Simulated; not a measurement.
# Ionisation of Ca⁺: one atom, several choices of exchange strength α

Aim: the ionisation energy of Ca⁺ ([Ar] 4s1) to Ca²⁺ ([Ar]) for each choice of exchange strength α, and which comes nearest the tabulated value.

Method: scalar-relativistic Kohn-Sham, spin-polarised, spherical densities, finite nucleus; open shells are filled with parallel spins first. Code: a radial shooting solver on a logarithmic mesh, Libxc functionals.

## Step 1: What is computed

```
element       : calcium (Z = 20)
charge        : +1
electrons     : 19
configuration : [Ar] 4s1
ion           : Ca²⁺, [Ar]
choices       : α = 0.622; α = 0.667; α = 0.716; α = 0.827; α = 0.877; α = 0.929
```

The outer shells:

Ca⁺
```
[Ar] core
4s [↑ ]
```

Ca²⁺
```
[Ne] core
3s [↑↓]
3p [↑↓][↑↓][↑↓]
```

## Step 2: α = 0.622: Ca⁺

Settings of this run:

```text
Z 20
configuration [Ar] 4s1
relativity scalar-relativistic
functional xalpha 0.622
spin polarised
nucleus finite rms 3.4776 fm
c 137.035999084
```

## Step 3: α = 0.622: Ca²⁺

Input: that of step 2 with these lines changed.

```diff
@@ -1,3 +1,3 @@
 Z 20
-configuration [Ar] 4s1
+configuration [Ar]
 relativity scalar-relativistic
```

## Step 4: α = 0.667: Ca⁺

Settings of this run:

```text
Z 20
configuration [Ar] 4s1
relativity scalar-relativistic
functional xalpha 0.667
spin polarised
nucleus finite rms 3.4776 fm
c 137.035999084
```

## Step 5: α = 0.667: Ca²⁺

Input: that of step 4 with these lines changed.

```diff
@@ -1,3 +1,3 @@
 Z 20
-configuration [Ar] 4s1
+configuration [Ar]
 relativity scalar-relativistic
```

## Step 6: α = 0.716: Ca⁺

Settings of this run:

```text
Z 20
configuration [Ar] 4s1
relativity scalar-relativistic
functional xalpha 0.716
spin polarised
nucleus finite rms 3.4776 fm
c 137.035999084
```

## Step 7: α = 0.716: Ca²⁺

Input: that of step 6 with these lines changed.

```diff
@@ -1,3 +1,3 @@
 Z 20
-configuration [Ar] 4s1
+configuration [Ar]
 relativity scalar-relativistic
```

## Step 8: α = 0.827: Ca⁺

Settings of this run:

```text
Z 20
configuration [Ar] 4s1
relativity scalar-relativistic
functional xalpha 0.827
spin polarised
nucleus finite rms 3.4776 fm
c 137.035999084
```

## Step 9: α = 0.827: Ca²⁺

Input: that of step 8 with these lines changed.

```diff
@@ -1,3 +1,3 @@
 Z 20
-configuration [Ar] 4s1
+configuration [Ar]
 relativity scalar-relativistic
```

## Step 10: α = 0.877: Ca⁺

Settings of this run:

```text
Z 20
configuration [Ar] 4s1
relativity scalar-relativistic
functional xalpha 0.877
spin polarised
nucleus finite rms 3.4776 fm
c 137.035999084
```

## Step 11: α = 0.877: Ca²⁺

Input: that of step 10 with these lines changed.

```diff
@@ -1,3 +1,3 @@
 Z 20
-configuration [Ar] 4s1
+configuration [Ar]
 relativity scalar-relativistic
```

## Step 12: α = 0.929: Ca⁺

Settings of this run:

```text
Z 20
configuration [Ar] 4s1
relativity scalar-relativistic
functional xalpha 0.929
spin polarised
nucleus finite rms 3.4776 fm
c 137.035999084
```

## Step 13: α = 0.929: Ca²⁺

Input: that of step 12 with these lines changed.

```diff
@@ -1,3 +1,3 @@
 Z 20
-configuration [Ar] 4s1
+configuration [Ar]
 relativity scalar-relativistic
```

Before running it: what results should come out? Wanted: for each run, exchange strength α; E(Ca⁺); Δ-SCF; −ε(HOMO); <r> HOMO; error.

**Answer**, as computed:

```tsv
exchange strength α	E(Ca⁺) (hartree)	Δ-SCF (eV)	−ε(HOMO) (eV)	<r> HOMO (bohr)	error (eV)
α = 0.622	-674.74306	11.249	8.610	3.657	-0.62
α = 0.667	-676.94037	11.523	8.904	3.613	-0.35
α = 0.716	-679.33969	11.826	9.229	3.567	-0.05
α = 0.827	-684.80071	12.526	9.986	3.466	+0.65
α = 0.877	-687.27233	12.847	10.336	3.423	+0.98
α = 0.929	-689.85051	13.185	10.706	3.380	+1.31
```

In words: The NIST Atomic Spectra Database lists 11.872 eV (measured). The smallest miss is that of α = 0.716 (-0.05 eV), the largest that of α = 0.929 (+1.31 eV). The ionisation energies span 1.94 eV, the total energies of Ca⁺ 411 eV: most of the change in the total cancels in the difference. α = 2/3 is LDA exchange; there is no correlation term. The tabulated value is met near α = 0.72.

**Sources of the measured values.**

From NIST Atomic Spectra Database: ionisation energy of Ca⁺ 11.8717 eV.

Cost: 12 timed runs behind this took 0.06 to 0.08 s of wall time each (median 0.07 s), on one thread (processor not recorded).
